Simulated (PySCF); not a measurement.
**USVWN5/def2-SVPD (core potential) run of triplet WO3**

Wanted: the energy of triplet WO3. 

The calculation is run with PySCF 2.14.0.

6 further runs of the same task are left out: 6 set aside as unsound or not needed. Runs told in other sessions of the task aren't counted.

### 1 The system as given

WO3 has 4 atoms, charge 0, and is taken as a triplet. SMILES of the parent species: `[O]=[W](=[O])=[O]`. Geometry: relaxed at PBE0-D4/def2-TZVP. That shape belongs to the parent species and isn't relaxed for this state.

Bond lengths: O1–W2 1.716 Å, W2–O3 1.716 Å, W2–O4 1.716 Å. Angles: O1–W2–O3 107.5°, O1–W2–O4 107.5°, O3–W2–O4 107.5°.

### 2 A single-point energy at USVWN5/def2-SVPD (core potential)

Input file geometry.xyz:

```xyz
4

O     -0.237500     0.265200     1.555000
W     -0.366400    -0.283700    -0.065200
O      1.071700    -1.143300    -0.433900
O     -0.412200     1.101500    -1.076300
```

Input file run.py:

```python
from pyscf import gto, dft

mol = gto.M(
    atom='geometry.xyz',
    basis='def2-svpd',
    spin=2,
    ecp={'W': 'def2-svp'},
    charge=0,
    max_memory=1860,
    verbose=4,
)

mf = dft.UKS(mol)
mf.xc = 'svwn'
mf.grids.level = 5
mf.conv_tol = 1e-10
mf.kernel()
if not mf.converged:
    mf = mf.newton().run(mf.mo_coeff, mf.mo_occ)

e_tot = mf.e_tot
print('E = %.10f Eh' % e_tot)
```

Run with:

```sh
$ OMP_NUM_THREADS=1 python run.py
```

What it wrote:

```text
PySCF version 2.14.0

[INPUT] num. atoms = 4
[INPUT] num. electrons = 38
[INPUT] charge = 0
[INPUT] spin (= nelec alpha-beta = 2S) = 2
[INPUT] symmetry False subgroup None
[INPUT] Mole.unit = angstrom
[INPUT] Symbol           X                Y                Z      unit          X                Y                Z       unit  Magmom
[INPUT]  1 O     -0.237500000000   0.265200000000   1.555000000000 AA   -0.448809954584   0.501155368235   2.938524123699 Bohr   0.0
[INPUT]  2 W     -0.366400000000  -0.283700000000  -0.065200000000 AA   -0.692395652041  -0.536115301539  -0.123210143322 Bohr   0.0
[INPUT]  3 O      1.071700000000  -1.143300000000  -0.433900000000 AA    2.025219487696  -2.160523878215  -0.819952165449 Bohr   0.0
[INPUT]  4 O     -0.412200000000   1.101500000000  -1.076300000000 AA   -0.778945108546   2.081533326208  -2.033912227869 Bohr   0.0

nuclear repulsion = 140.368928922912
number of shells = 40
number of NR pGTOs = 159
number of NR cGTOs = 104
basis = def2-svpd
ecp = {'W': 'def2-svp'}

[... 35 lines left out ...]
[... the frontier-level lines of each cycle are left out ...]
[... 7 lines left out ...]
[... 11 lines left out ...]
[... 11 lines left out ...]
[... 11 lines left out ...]
[... 11 lines left out ...]
[... 11 lines left out ...]
[... 11 lines left out ...]
[... 11 lines left out ...]
[... 11 lines left out ...]
[... 11 lines left out ...]
[... 2 lines left out ...]
SCF not converged.
SCF energy = -290.935801678774 after 50 cycles  <S^2> = 2.0040876  2S+1 = 3.0027238
[... 25 lines left out ...]
becke partition: Becke, JCP 88, 2547 (1988); DOI:10.1063/1.454033
pruning grids: <function nwchem_prune>
grids dens level: 5
symmetrized grids: False
atomic radii adjust function: <function treutler_atomic_radii_adjust>
small_rho_cutoff = 0
******** <class 'pyscf.dft.uks.UKS'> Newton solver flags ********
SCF tol = 1e-10
conv_tol_grad = None
max. SCF cycles = 50
direct_scf = True
direct_scf_tol = 1e-13
max_cycle_inner = 12
max_stepsize = 0.05
ah_start_tol = 1e+09
ah_level_shift = 0
ah_conv_tol = 1e-12
ah_lindep = 1e-14
ah_start_cycle = 1
ah_max_cycle = 40
ah_grad_trust_region = 2.5
kf_interval = 4
kf_trust_region = 5
canonicalization = True
Set conv_tol_grad to 1e-05


Initial guess E= -290.935801678774  |g|= 0.000121841
macro= 0  E= -290.935801686025  delta_E= -7.25083e-09  |g|= 0.000121841  1 KF 3 JK
macro= 1  E= -290.935801686026  delta_E= -1.08002e-12  |g|= 3.14908e-06  1 KF 2 JK
Canonicalize SCF orbitals
macro X = 2  E=-290.935801686026  |g|= 3.14908e-06  total 3 KF 8 JK


converged SCF energy = -290.935801686026  <S^2> = 2.0040876  2S+1 = 3.0027238
E = -290.9358016860 Eh
```

It took 54 s on 1 thread of Arm Neoverse N1, shared host; peak memory 0.37 GiB.

### 3 What came out

At USVWN5/def2-SVPD (core potential):

| quantity | value |
| --- | --- |
| total energy | -290.93580 Eh |
| dipole moment | 1.98 D |
| HOMO energy (highest over α and β) | -5.81 eV |
| ⟨S²⟩ | 2.004 |

The run may have ended on a state above the lowest.
